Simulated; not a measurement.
**Zr₂ (quintet): inputs that go wrong**

3 inputs are run for Zr₂ (quintet) as typed; the log has to tell whether the result can be used and what must change.

Method: the settings change from run to run; program: unnamed code, Gaussian basis.

15 further runs of the same task are left out: 4 that didn't finish, 11 set aside as unsound or not needed. Runs told in other sessions of the task aren't counted.

## Step 1: The geometry

The geometry is a PBE0/def2-TZVP stationary point (not a proven minimum) of the parent state, kept for this charge and spin. No spin-orbit coupling is included. Elements past krypton take def2 core potentials.

2 atoms, charge 0, spin multiplicity 5.

Atoms are counted from 1 here; the program's logs count them from 0.

Bond lengths: Zr1–Zr2 2.228 Å.

Geometry (Å):

```xyz
2
Zr2
Zr    0.0000    0.0000    0.0000
Zr    0.0000    0.0000    2.2280
```

## Step 2: Attempt 1

in.yaml

```yaml
crystal:
  periodic: [false, false, false]
  atoms:
    - {symbol: Zr, position_ang: [0.000000, 0.000000, 0.000000]}
    - {symbol: Zr, position_ang: [0.000000, 0.000000, 2.228000]}
basis:
  gaussian: {orbitals: def2-SVP}
magnetization: {spin_polarized: false, initial_magnetization: 4}
correlation: {active_space: {ras: {orbitals: [2, 4, 48], electrons: 9, max_holes: 2, max_particles: 2}, fixed_orbitals: true}}
```

Run with:

```console
$ dft run in.yaml --threads 1 --pin off --events-out ev --progress --plain --max-ram 2393MiB
```

What it wrote:

```text
Functional definition: HF
  name "HF"
  cite "Fock, Z. Phys. 61, 126 (1930) doi:10.1007/BF01340294"
  parent pbe
  exchange = exact_x
  correlation = 0
660 factors; integrals over basis functions are off by at most 9.0e-4 eV
mean field evaluation 1: about -2523.3281 eV, gradient 1.8e1 eV
mean field evaluation 2: about -2523.6206 eV, gradient 1.8e1 eV
mean field evaluation 4: about -2524.6849 eV, gradient 1.7e0 eV
mean field evaluation 8: about -2524.7565 eV, gradient 4.1e-1 eV
mean field evaluation 16: about -2524.7837 eV, gradient 5.5e-2 eV
mean field evaluation 32: about -2524.7853 eV, gradient 9.0e-4 eV
mean field evaluation 64: about -2525.0312 eV, gradient 7.6e-4 eV
mean field evaluation 96: about -2524.0741 eV, gradient 9.8e0 eV
mean field evaluation 128: about -2524.7766 eV, gradient 1.9e-2 eV
mean field evaluation 160: about -2524.7878 eV, gradient 1.4e-1 eV
mean field evaluation 192: about -2525.0310 eV, gradient 4.4e-2 eV
mean field evaluation 224: about -2524.8004 eV, gradient 4.8e-1 eV
mean field evaluation 256: about -2524.7053 eV, gradient 7.5e-1 eV
mean field evaluation 288: about -2524.7193 eV, gradient 8.7e-3 eV
mean field evaluation 320: about -2524.7227 eV, gradient 3.6e-1 eV
mean field evaluation 352: about -2525.0289 eV, gradient 1.1e-1 eV
mean field evaluation 384: about -2525.0092 eV, gradient 1.4e0 eV
mean field evaluation 416: about -2525.0295 eV, gradient 2.4e-4 eV
mean field evaluation 448: about -2522.7737 eV, gradient 1.8e1 eV
mean field evaluation 480: about -2523.7023 eV, gradient 7.5e-1 eV
mean field evaluation 512: about -2524.6793 eV, gradient 4.2e-1 eV
mean field evaluation 544: about -2524.7766 eV, gradient 3.6e-2 eV
mean field -2525.03118561 eV, -92.7931845436 hartree, gradient 2.8e-10 eV, S^2 6.000000; 26 other end points of the search recorded, 0 dependent functions left out
reference -2525.03118561 eV, -92.7931845436 hartree; 14, 10 occupied and 48, 52 virtual orbitals, 660 factors
Error: 9 electrons in 54 orbitals form no window around the highest filled level of the reference
```

Run time: 15 s. Hardware: 1 thread of Intel Xeon Platinum 8259CL at 2.50GHz, shared host.

Diagnosis: The run stopped with an error. The electron count of the restricted space is wrong. Fix: count the correlated electrons again.

## Step 3: Attempt 2

in.yaml

```yaml
crystal:
  periodic: [false, false, false]
  atoms:
    - {symbol: Zr, position_ang: [0.000000, 0.000000, 0.000000]}
    - {symbol: Zr, position_ang: [0.000000, 0.000000, 2.228000]}
basis:
  gaussian: {orbitals: def2-TZVP}
magnetization: {spin_polarized: false, initial_magnetization: 4}
correlation: {active_space: {ras: {orbitals: [2, 4, 66], electrons: 8, max_holes: 2, max_particles: 2}, fixed_orbitals: true}}
accuracy: high
output: {forces: true}
```

Launched as before.

What it wrote:

```text
Functional definition: HF
  name "HF"
  cite "Fock, Z. Phys. 61, 126 (1930) doi:10.1007/BF01340294"
  parent pbe
  exchange = exact_x
  correlation = 0
1356 factors; integrals over basis functions are off by at most 2.4e-9 eV
mean field evaluation 1: about -2523.9134 eV, gradient 2.0e1 eV
mean field evaluation 2: about -2524.1871 eV, gradient 1.9e1 eV
mean field evaluation 4: about -2525.3551 eV, gradient 1.8e0 eV
mean field evaluation 8: about -2525.4359 eV, gradient 4.6e-1 eV
mean field evaluation 16: about -2525.4696 eV, gradient 5.7e-2 eV
mean field evaluation 32: about -2525.4706 eV, gradient 3.2e-4 eV
mean field evaluation 64: about -2525.7106 eV, gradient 5.5e-3 eV
mean field evaluation 96: about -2524.6986 eV, gradient 7.9e0 eV
mean field evaluation 128: about -2525.4706 eV, gradient 1.8e-8 eV
mean field evaluation 160: about -2525.5769 eV, gradient 8.1e-1 eV
mean field evaluation 192: about -2525.7107 eV, gradient 7.3e-4 eV
mean field evaluation 224: about -2525.7105 eV, gradient 3.2e-2 eV
mean field evaluation 256: about -2525.3631 eV, gradient 6.8e-1 eV
mean field evaluation 288: about -2525.4865 eV, gradient 3.3e-1 eV
mean field evaluation 320: about -2525.5261 eV, gradient 5.8e0 eV
mean field evaluation 352: about -2525.6855 eV, gradient 1.0e0 eV
mean field evaluation 384: about -2524.4759 eV, gradient 1.1e0 eV
mean field evaluation 416: about -2525.7096 eV, gradient 2.4e-4 eV
mean field evaluation 448: about -2523.1360 eV, gradient 2.1e1 eV
mean field evaluation 480: about -2524.0340 eV, gradient 1.1e0 eV
mean field evaluation 512: about -2524.6089 eV, gradient 1.4e0 eV
mean field evaluation 544: about -2525.1698 eV, gradient 6.1e-1 eV
mean field evaluation 576: about -2525.4704 eV, gradient 8.2e-2 eV
mean field -2525.71065734 eV, -92.8181546689 hartree, gradient 2.2e-8 eV, S^2 6.000000; 25 other end points of the search recorded, 0 dependent functions left out
reference -2525.71065734 eV, -92.8181546689 hartree; 14, 10 occupied and 66, 70 virtual orbitals, 1356 factors
Error: with the densities for the forces the run needs 2.35 GiB of the host's memory, and 2.33 GiB are given
refused for memory
```

Run time: 43 s. Hardware: 1 thread of Intel Xeon Platinum 8259CL at 2.50GHz, shared host.

**Diagnosis.** The program refused it for memory. The method needs more than --max-ram allows. Cure: a smaller space or basis, or more memory.

## Step 4: Attempt 3

in.yaml

```yaml
crystal:
  periodic: [false, false, false]
  atoms:
    - {symbol: Zr, position_ang: [0.050000, 0.050000, 2.228000]}
    - {symbol: Zr, position_ang: [0.000000, 0.000000, 2.228000]}
basis:
  gaussian: {orbitals: def2-SVP}
magnetization: {spin_polarized: false, initial_magnetization: 4}
correlation: {method: bccd, electrons: outside_noble_gas}
scf: {lower_state_search: light}
output: {forces: true}
```

The command is unchanged.

What it wrote:

```text
Functional definition: HF
  name "HF"
  cite "Fock, Z. Phys. 61, 126 (1930) doi:10.1007/BF01340294"
  parent pbe
  exchange = exact_x
  correlation = 0
631 factors; integrals over basis functions are off by at most 2.7e-6 eV
mean field evaluation 1: about 24085.9925 eV, gradient 2.5e1 eV
mean field evaluation 2: about 24085.3857 eV, gradient 2.5e1 eV
mean field evaluation 4: about 24083.0930 eV, gradient 2.7e0 eV
mean field evaluation 8: about 24083.0806 eV, gradient 1.1e-1 eV
mean field evaluation 16: about 24082.8605 eV, gradient 2.9e0 eV
mean field evaluation 32: about 24084.6584 eV, gradient 4.1e-1 eV
mean field evaluation 64: about 24084.0216 eV, gradient 1.1e0 eV
mean field evaluation 96: about 24083.0804 eV, gradient 1.1e-6 eV
mean field evaluation 128: about 24083.0804 eV, gradient 4.5e-6 eV
mean field evaluation 160: about 24084.0568 eV, gradient 4.9e-1 eV
mean field evaluation 192: about 24084.0380 eV, gradient 3.6e-1 eV
mean field evaluation 224: about 24084.0551 eV, gradient 2.0e-3 eV
mean field evaluation 256: about 24090.7954 eV, gradient 1.2e1 eV
mean field evaluation 288: about 24084.0555 eV, gradient 8.9e-2 eV
mean field evaluation 320: about 24085.9227 eV, gradient 6.9e-3 eV
mean field evaluation 352: about 24085.9039 eV, gradient 3.2e-2 eV
mean field evaluation 384: about 24085.8890 eV, gradient 3.0e-2 eV
mean field evaluation 416: about 24085.8890 eV, gradient 1.1e-2 eV
mean field evaluation 448: about 24086.5732 eV, gradient 7.1e-1 eV
mean field evaluation 480: about 24083.0804 eV, gradient 6.8e-4 eV
mean field evaluation 512: about 24084.0551 eV, gradient 1.9e-3 eV
mean field evaluation 544: about 24086.3173 eV, gradient 6.9e-1 eV
a density is far from that of the atoms, so the factors are made again for it
709 factors; integrals over basis functions are off by at most 1.0e-6 eV
mean field evaluation 576: about 24119.3253 eV, gradient 1.1e1 eV
mean field evaluation 608: about 24084.0545 eV, gradient 1.1e-4 eV
mean field evaluation 640: about 24084.0597 eV, gradient 1.1e0 eV
mean field evaluation 672: about 24084.0545 eV, gradient 1.0e-6 eV
mean field evaluation 704: about 24084.0973 eV, gradient 1.2e0 eV
mean field evaluation 736: about 24084.0545 eV, gradient 1.0e-2 eV
mean field evaluation 768: about 24084.0545 eV, gradient 9.6e-4 eV
mean field evaluation 800: about 24090.2648 eV, gradient 2.5e0 eV
mean field evaluation 832: about 24084.0550 eV, gradient 8.9e-2 eV
mean field evaluation 864: about 24085.9226 eV, gradient 7.0e-3 eV
mean field evaluation 896: about 24085.9037 eV, gradient 3.2e-2 eV
mean field evaluation 928: about 24085.8888 eV, gradient 3.0e-2 eV
mean field evaluation 960: about 24085.8888 eV, gradient 1.1e-2 eV
mean field evaluation 992: about 24086.5729 eV, gradient 7.1e-1 eV
mean field evaluation 1024: about 24083.0803 eV, gradient 6.8e-4 eV
mean field evaluation 1056: about 24084.0545 eV, gradient 1.9e-3 eV
mean field evaluation 1088: about 24086.3172 eV, gradient 6.9e-1 eV
mean field 24083.08031789 eV, 885.0368775843 hartree, gradient 2.8e-6 eV, S^2 6.000000; 18 other end points of the search recorded, 1 dependent functions left out
mean field evaluation 1120: about 24082.9914 eV, gradient 4.7e-1 eV
mean field evaluation 1152: about 24083.0928 eV, gradient 4.1e0 eV
determinant 24083.08031789 eV, 885.0368775843 hartree, with singles and doubles 24081.58485571 eV, 884.9819203628 hartree
determinant 24084.05453298 eV, 885.0726793285 hartree, with singles and doubles 24082.65159582 eV, 885.0211223389 hartree
determinant 24084.72239908 eV, 885.0972229550 hartree, with singles and doubles 24083.41578166 eV, 885.0492056505 hartree
determinant 24085.88865220 eV, 885.1400819668 hartree, with singles and doubles 24084.43242731 eV, 885.0865666892 hartree
determinant 24085.90367036 eV, 885.1406338738 hartree, with singles and doubles 24084.46309086 eV, 885.0876935538 hartree
determinant 24085.92262674 eV, 885.1413305081 hartree, with singles and doubles 24084.48224848 eV, 885.0883975831 hartree
8 core orbitals not correlated, not the lowest: weight in the atoms' cores, before any rotation towards them, 0.187 or more for the frozen orbitals, at most 0.125 for the correlated occupied ones
reference 24083.08031789 eV, 885.0368775843 hartree; 6, 2 occupied and 47, 51 virtual orbitals, 709 factors
second order -1.31346887 eV of doubles, -0.02825694 eV of singles
cycle   1  -1.49375378 eV  change   -1.5e-1 eV  update   7.1e-3
cycle   2  -1.49548629 eV  change   -1.7e-3 eV  update   1.6e-3
cycle   3  -1.49564048 eV  change   -1.5e-4 eV  update   3.3e-4
cycle   4  -1.49562626 eV  change    1.4e-5 eV  update   6.7e-5
cycle   5  -1.49562924 eV  change   -3.0e-6 eV  update   1.5e-5
cycle   6  -1.49563142 eV  change   -2.2e-6 eV  update   4.8e-6
cycle   7  -1.49563116 eV  change    2.5e-7 eV  update   2.2e-6
cycle   8  -1.49563111 eV  change    5.4e-8 eV  update   1.3e-6
cycle   9  -1.49563118 eV  change   -7.3e-8 eV  update   6.7e-7
the calculation of the forces begins
Error: the Fock operator couples frozen or cut orbitals to kept ones of their irrep by 1.8e1 eV, above the response's threshold
```

Wall time 23 s (1 thread of Intel Xeon Platinum 8259CL at 2.50GHz, shared host); peak memory 0.36 GiB.

**Diagnosis.** The run stopped with an error. One atom lies on top of another. The shortest distance is 0.07 Å, against 2.23 Å in the geometry of step 1. To mend it, restore its position.

## Step 5: How the runs ended

```tsv
attempt	level	ended	cause	time
1	CISD/def2-SVP	stopped by an error	the electron count of the restricted space is wrong	15 s
2	CISD/def2-TZVP	out of memory	the method needs more than --max-ram allows	43 s
3	BCCD on ROHF/def2-SVP	stopped by an error	one atom lies on top of another	23 s
```

2 stopped by an error, 1 out of memory.
